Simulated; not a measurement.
# C2H11BFNSi: one molecule under many settings, part 2 of 2

Gaussian basis; the settings change from run to run. The steps go on from the part before.

## (6) HF/pcseg-2

This run has atoms shaken by 0.03 Å.

Contents of in.yaml:

```yaml
crystal:
  periodic: [false, false, false]
  atoms:
    - {symbol: C, position_ang: [-0.533091, -0.674246, -1.568988]}
    - {symbol: B, position_ang: [-0.082819, -0.587324, -0.114560]}
    - {symbol: C, position_ang: [1.057757, -1.682815, 0.363297]}
    - {symbol: F, position_ang: [-1.193419, -0.634047, 0.839543]}
    - {symbol: N, position_ang: [0.485266, 0.889252, 0.250613]}
    - {symbol: Si, position_ang: [-0.753594, 1.878537, 0.939988]}
    - {symbol: H, position_ang: [-0.928480, -1.545422, -1.826754]}
    - {symbol: H, position_ang: [0.371117, -0.569229, -2.251317]}
    - {symbol: H, position_ang: [-1.254559, 0.109564, -1.850532]}
    - {symbol: H, position_ang: [1.977350, -1.584625, -0.198173]}
    - {symbol: H, position_ang: [1.357785, -1.606273, 1.449247]}
    - {symbol: H, position_ang: [0.718060, -2.676233, 0.304748]}
    - {symbol: H, position_ang: [1.286058, 0.831003, 0.887327]}
    - {symbol: H, position_ang: [0.908974, 1.367967, -0.571140]}
    - {symbol: H, position_ang: [-1.971431, 1.758700, 0.112040]}
    - {symbol: H, position_ang: [-1.063887, 1.428098, 2.338734]}
    - {symbol: H, position_ang: [-0.341831, 3.261547, 0.922021]}
basis:
  gaussian: {orbitals: pcseg-2}
hamiltonian: {xc: {name: HF}}
output: {forces: true}
```

Run with:

```
$ dft run in.yaml --threads 4 --pin off --events-out ev --progress --plain --max-ram 11315MiB
```

Output, cut to the lines that bear on the results:

```text
Functional definition: HF
  name "HF"
  cite "Fock, Z. Phys. 61, 126 (1930) doi:10.1007/BF01340294"
  parent pbe
[...]
2003 factors; their error is unknown
[...]
mean field -14961.45519599 eV, -549.8233372141 hartree, gradient 2.5e-5 eV, S^2 0.000000; 0 other end points of the search recorded, 0 dependent functions left out
[...]
reference -14961.45519599 eV, -549.8233372141 hartree; 29, 29 occupied and 309, 309 virtual orbitals, 2003 factors
Total energy: -14961.45519599 eV, -549.8233372141 hartree
Atom 0 at    -0.533091    -0.674246    -1.568988 Å, force     2.076164     4.244835    -2.067038 eV/Å
Atom 1 at    -0.082819    -0.587324    -0.114560 Å, force     0.190120    -1.871521     3.256465 eV/Å
Atom 2 at     1.057757    -1.682815     0.363297 Å, force     0.376190     1.506276     1.382752 eV/Å
[...]
Atom 7 at     0.371117    -0.569229    -2.251317 Å, force    -1.115933     0.078317     0.726597 eV/Å
Atom 8 at    -1.254559     0.109564    -1.850532 Å, force     0.329317    -0.306526     0.020257 eV/Å
Atom 9 at     1.977350    -1.584625    -0.198173 Å, force     0.175725    -0.162903    -0.239122 eV/Å
Atom 10 at     1.357785    -1.606273     1.449247 Å, force    -0.402512     0.341914    -1.043210 eV/Å
Atom 11 at     0.718060    -2.676233     0.304748 Å, force    -0.473467    -1.183249    -0.519888 eV/Å
Atom 12 at     1.286058     0.831003     0.887327 Å, force    -0.857151    -0.289305    -0.413280 eV/Å
Atom 13 at     0.908974     1.367967    -0.571140 Å, force    -0.831912    -0.874752     0.999734 eV/Å
Atom 14 at    -1.971431     1.758700     0.112040 Å, force     0.332772     0.186157     0.029087 eV/Å
Atom 15 at    -1.063887     1.428098     2.338734 Å, force     0.443668     0.447497    -0.587264 eV/Å
Atom 16 at    -0.341831     3.261547     0.922021 Å, force     0.493524     0.570665     0.003185 eV/Å
Dipole moment:     0.589671     0.830032    -0.090194 e Å
```

Run time: 3.8 s. Hardware: 4 threads of Intel Xeon 6975P-C, shared host; peak memory 1.4 GiB.

Largest force 5.158 eV/Å, dipole 4.91 D.

## (7) PBE-QIDH/6-31G*

Set apart from the defaults: charge -1, multiplicity 2.

Contents of in.yaml:

```yaml
crystal:
  periodic: [false, false, false]
  atoms:
    - {symbol: C, position_ang: [-0.511042, -0.668474, -1.597032]}
    - {symbol: B, position_ang: [-0.068095, -0.644246, -0.056955]}
    - {symbol: C, position_ang: [1.066409, -1.677697, 0.397506]}
    - {symbol: F, position_ang: [-1.194156, -0.661673, 0.823724]}
    - {symbol: N, position_ang: [0.517131, 0.912009, 0.253019]}
    - {symbol: Si, position_ang: [-0.817110, 1.905495, 0.961658]}
    - {symbol: H, position_ang: [-0.994136, -1.622871, -1.826706]}
    - {symbol: H, position_ang: [0.336961, -0.574921, -2.285370]}
    - {symbol: H, position_ang: [-1.235577, 0.114945, -1.850608]}
    - {symbol: H, position_ang: [1.989762, -1.579193, -0.184692]}
    - {symbol: H, position_ang: [1.326896, -1.575598, 1.458603]}
    - {symbol: H, position_ang: [0.718682, -2.705946, 0.260109]}
    - {symbol: H, position_ang: [1.300059, 0.845577, 0.898636]}
    - {symbol: H, position_ang: [0.880467, 1.317408, -0.604447]}
    - {symbol: H, position_ang: [-2.004953, 1.804916, 0.097080]}
    - {symbol: H, position_ang: [-1.017136, 1.503278, 2.364747]}
    - {symbol: H, position_ang: [-0.313060, 3.306593, 0.930928]}
basis:
  gaussian: {orbitals: "6-31G*"}
total_charge: -1
magnetization: {spin_polarized: true, initial_magnetization: 1}
hamiltonian: {xc: {name: PBE-QIDH}}
output: {forces: true}
```

The command is unchanged.

Output, cut to the lines that bear on the results:

```text
Functional definition: PBE-QIDH
  name "PBE-QIDH"
  cite "Brémond, Sancho-García, Pérez-Jiménez & Adamo, J. Chem. Phys. 141, 031101 (2014) doi:10.1063/1.4890314"
  cite "Perdew, Burke & Ernzerhof, Phys. Rev. Lett. 77, 3865 (1996) doi:10.1103/PhysRevLett.77.3865"
[...]
1206 factors; integrals over basis functions are off by at most 1.1e-3 eV
[...]
mean field -14988.86163943 eV, -550.8305054337 hartree, gradient 8.4e-6 eV, S^2 0.754814; 2 other end points of the search recorded, 0 dependent functions left out
10 core orbitals not correlated: weight in the atoms' cores, before any rotation towards them, 1.000 or more for the frozen orbitals, at most 0.000 for the correlated occupied ones
reference -14988.86165235 eV, -550.8305059086 hartree; 20, 19 occupied and 86, 87 virtual orbitals, 1206 factors
second order -24.33127014 eV of doubles, -0.00000000 eV of singles
[...]
Atom 7 at     0.336961    -0.574921    -2.285370 Å, force    -0.001629     0.036131     0.032078 eV/Å
Atom 8 at    -1.235577     0.114945    -1.850608 Å, force     0.161492    -0.046226     0.137181 eV/Å
Atom 9 at     1.989762    -1.579193    -0.184692 Å, force    -0.031624     0.039773     0.029214 eV/Å
Atom 10 at     1.326896    -1.575598     1.458603 Å, force    -0.039521     0.064131    -0.114345 eV/Å
Atom 11 at     0.718682    -2.705946     0.260109 Å, force     0.019867    -0.137434    -0.013493 eV/Å
Atom 12 at     1.300059     0.845577     0.898636 Å, force     0.393669     0.162852     0.567629 eV/Å
Atom 13 at     0.880467     1.317408    -0.604447 Å, force     0.078081     0.452248    -0.396428 eV/Å
Atom 14 at    -2.004953     1.804916     0.097080 Å, force     0.164018    -0.183291    -0.381588 eV/Å
Atom 15 at    -1.017136     1.503278     2.364747 Å, force     0.393792    -0.270214     0.118959 eV/Å
Atom 16 at    -0.313060     3.306593     0.930928 Å, force    -0.007816     0.165418     0.022653 eV/Å
Dipole moment:     0.704175    -0.631047    -0.457917 e Å
```

Run time: 6.5 s. Hardware: 4 threads of Intel Xeon 6975P-C, shared host.

Largest force 2.377 eV/Å, ⟨S²⟩ 0.755.

## (8) HSE06/def2-TZVPP

Set apart from the defaults: high accuracy.

in.yaml, as its differences from that of step 7:

```diff
@@ -21,6 +21,4 @@
 basis:
-  gaussian: {orbitals: "6-31G*"}
-total_charge: -1
-magnetization: {spin_polarized: true, initial_magnetization: 1}
-hamiltonian: {xc: {name: PBE-QIDH}}
-output: {forces: true}
+  gaussian: {orbitals: def2-TZVPP}
+hamiltonian: {xc: {name: HSE06}}
+accuracy: high
```

The command is unchanged.

Output, cut to the lines that bear on the results:

```text
Functional definition: HSE06
  name "HSE06"
  cite "Heyd, Scuseria & Ernzerhof, J. Chem. Phys. 118, 8207 (2003) doi:10.1063/1.1564060"
  cite "Krukau, Vydrov, Izmaylov & Scuseria, J. Chem. Phys. 125, 224106 (2006) doi:10.1063/1.2404663"
  cite "Heyd & Scuseria, J. Chem. Phys. 120, 7274 (2004) doi:10.1063/1.1668634"
  cite "Ernzerhof & Perdew, J. Chem. Phys. 109, 3313 (1998) doi:10.1063/1.476928"
  cite "Perdew, Burke & Ernzerhof, Phys. Rev. Lett. 77, 3865 (1996) doi:10.1103/PhysRevLett.77.3865"
  parent pbe
[...]
  # The whole range is PBE's own exchange, as in plane waves. The composition of these papers is wPBEh.
[...]
6385 factors; integrals over basis functions are off by at most 3.1e-8 eV
138 factors; integrals over basis functions are off by at most 1.8e-9 eV
[...]
mean field -15008.34980359 eV, -551.5466822572 hartree, gradient 5.5e-8 eV, S^2 0.000000; 0 other end points of the search recorded, 0 dependent functions left out
reference -15008.34980871 eV, -551.5466824452 hartree; 29, 29 occupied and 322, 322 virtual orbitals, 6385 factors
Total energy: -15008.34980871 eV, -551.5466824452 hartree
```

Wall time 21 s (4 threads of Intel Xeon 6975P-C, shared host); peak memory 4.6 GiB.

## (9) B97M-V/def2-TZVPD

This run has multiplicity 3, atoms shaken by 0.08 Å, finite nuclei.

Contents of in.yaml:

```yaml
crystal:
  periodic: [false, false, false]
  atoms:
    - {symbol: C, position_ang: [-0.437531, -0.528275, -1.455262]}
    - {symbol: B, position_ang: [-0.067995, -0.699464, 0.190943]}
    - {symbol: C, position_ang: [1.083757, -1.654114, 0.352567]}
    - {symbol: F, position_ang: [-1.139821, -0.767062, 0.906919]}
    - {symbol: N, position_ang: [0.647853, 1.005896, 0.288953]}
    - {symbol: Si, position_ang: [-0.785182, 1.850796, 1.033624]}
    - {symbol: H, position_ang: [-0.933121, -1.558445, -1.875914]}
    - {symbol: H, position_ang: [0.412275, -0.574473, -2.185229]}
    - {symbol: H, position_ang: [-1.370178, 0.291509, -1.830938]}
    - {symbol: H, position_ang: [2.116303, -1.535501, -0.218113]}
    - {symbol: H, position_ang: [1.428572, -1.664772, 1.472999]}
    - {symbol: H, position_ang: [0.694563, -2.647640, 0.290037]}
    - {symbol: H, position_ang: [1.351422, 0.963545, 0.854725]}
    - {symbol: H, position_ang: [0.799258, 1.256215, -0.770972]}
    - {symbol: H, position_ang: [-2.006248, 1.763977, 0.005452]}
    - {symbol: H, position_ang: [-1.079240, 1.361143, 2.314643]}
    - {symbol: H, position_ang: [-0.228509, 3.405984, 1.046388]}
basis:
  gaussian: {orbitals: def2-TZVPD, nuclear_model: gaussian}
magnetization: {spin_polarized: true, initial_magnetization: 2}
hamiltonian: {xc: {name: B97M-V}}
output: {forces: true}
```

The command is unchanged.

Output, cut to the lines that bear on the results:

```text
Functional definition: B97M-V
  name "B97M-V"
  cite "Mardirossian & Head-Gordon, J. Chem. Phys. 142, 074111 (2015) doi:10.1063/1.4907719"
  cite "Becke, J. Chem. Phys. 107, 8554 (1997) doi:10.1063/1.475007"
  cite "Vydrov & Van Voorhis, J. Chem. Phys. 133, 244103 (2010) doi:10.1063/1.3521275"
  # Of w^i u^j: cxij and so on, Table III.
[...]
  gx(w, u) = cx00 + cx01*u + cx02*u^2 + (cx10 + cx11*u)*w
  gss(w, u) = css00 + css02*u^2 + css10*w + (css32*w^3 + css42*w^4)*u^2
  gos(w, u) = cos00 + cos01*u + cos03*u^3 + cos10*w + cos32*w^3*u^2
[...]
      + integral(e_c_pw_mod_opposite_spin*gos(b97_w_opposite, b97_u_opposite)) + vv10(b, c)
1725 factors; their error is unknown
[...]
mean field -15009.10672187 eV, -551.5744984908 hartree, gradient 2.5e-5 eV, S^2 2.004440; 6 other end points of the search recorded, 0 dependent functions left out
[...]
Atom 7 at     0.412275    -0.574473    -2.185229 Å, force    -0.338942     0.999837     1.088511 eV/Å
Atom 8 at    -1.370178     0.291509    -1.830938 Å, force     3.033660    -1.667198     1.806601 eV/Å
Atom 9 at     2.116303    -1.535501    -0.218113 Å, force    -2.570327    -0.166591     0.803458 eV/Å
Atom 10 at     1.428572    -1.664772     1.472999 Å, force    -0.688398     0.451984    -1.438580 eV/Å
Atom 11 at     0.694563    -2.647640     0.290037 Å, force     0.071044    -1.036230    -0.460204 eV/Å
Atom 12 at     1.351422     0.963545     0.854725 Å, force     6.046674    -0.399642     3.876197 eV/Å
Atom 13 at     0.799258     1.256215    -0.770972 Å, force     0.522686     0.028955     1.927096 eV/Å
Atom 14 at    -2.006248     1.763977     0.005452 Å, force     1.344456    -0.032312     0.718087 eV/Å
Atom 15 at    -1.079240     1.361143     2.314643 Å, force    -0.011269    -0.493790     1.279593 eV/Å
Atom 16 at    -0.228509     3.405984     1.046388 Å, force    -0.410743    -1.491218    -0.029443 eV/Å
Dipole moment:     0.131120    -0.156681    -0.140436 e Å
```

It took 36 s on 4 threads of Intel Xeon 6975P-C, shared host; peak memory 1.3 GiB.

Largest force 9.752 eV/Å, dipole 1.19 D, ⟨S²⟩ 2.004.

## (10) The runs in one table

| level | charge | multiplicity | geometry | functions | energy (eV) | time |
| --- | --- | --- | --- | --- | --- | --- |
| B97/6-31++G** | -1 | 2 | shaken | 184 | -15009.270 | 22 s |
| rPW86-PBE/def2-TZVPD | 0 | 1 | relaxed | 330 | -15043.448 | 6.5 s |
| SPW92/aug-pcseg-2 | 1 | 2 | relaxed | 533 | -14920.569 | 32 s |
| LC-wPBE/x2c-TZVPPall | 0 | 1 | relaxed | 351 | -15034.786 | 6 s |
| HF/pcseg-2 | 0 | 1 | shaken | 338 | -14961.455 | 3.8 s |
| PBE-QIDH/6-31G* | -1 | 2 | relaxed | 116 | -14996.972 | 6.5 s |
| HSE06/def2-TZVPP | 0 | 1 | relaxed | 351 | -15008.350 | 21 s |
| B97M-V/def2-TZVPD | 0 | 3 | shaken | 330 | -15009.107 | 36 s |

## (11) What came out

The summary covers parts 1 to 2.

| quantity | value |
| --- | --- |
| runs | 8 |
| quickest | HF/pcseg-2, 3.8 s |
| slowest | B97M-V/def2-TZVPD, 36 s |
| spread of total energies, same state and geometry | 35.1 eV |

What this shows: B97M-V/def2-TZVPD took 9 times as long as HF/pcseg-2. The jobs differ in tasks and options as well as level. The totals spread over 35 eV; they can't be compared across methods or bases. Some of these runs are scalar-relativistic and others not, which shifts the totals of all-electron atoms past neon by several eV an atom and more; core potentials, where a basis has them, take the core out of the total altogether. At the PBE0-D4/def2-TZVP geometry and in the same state, the sound runs without point charges leave forces up to 0.22 eV/Å (LC-wPBE/x2c-TZVPPall), against 5.2 eV/Å where the atoms were moved.
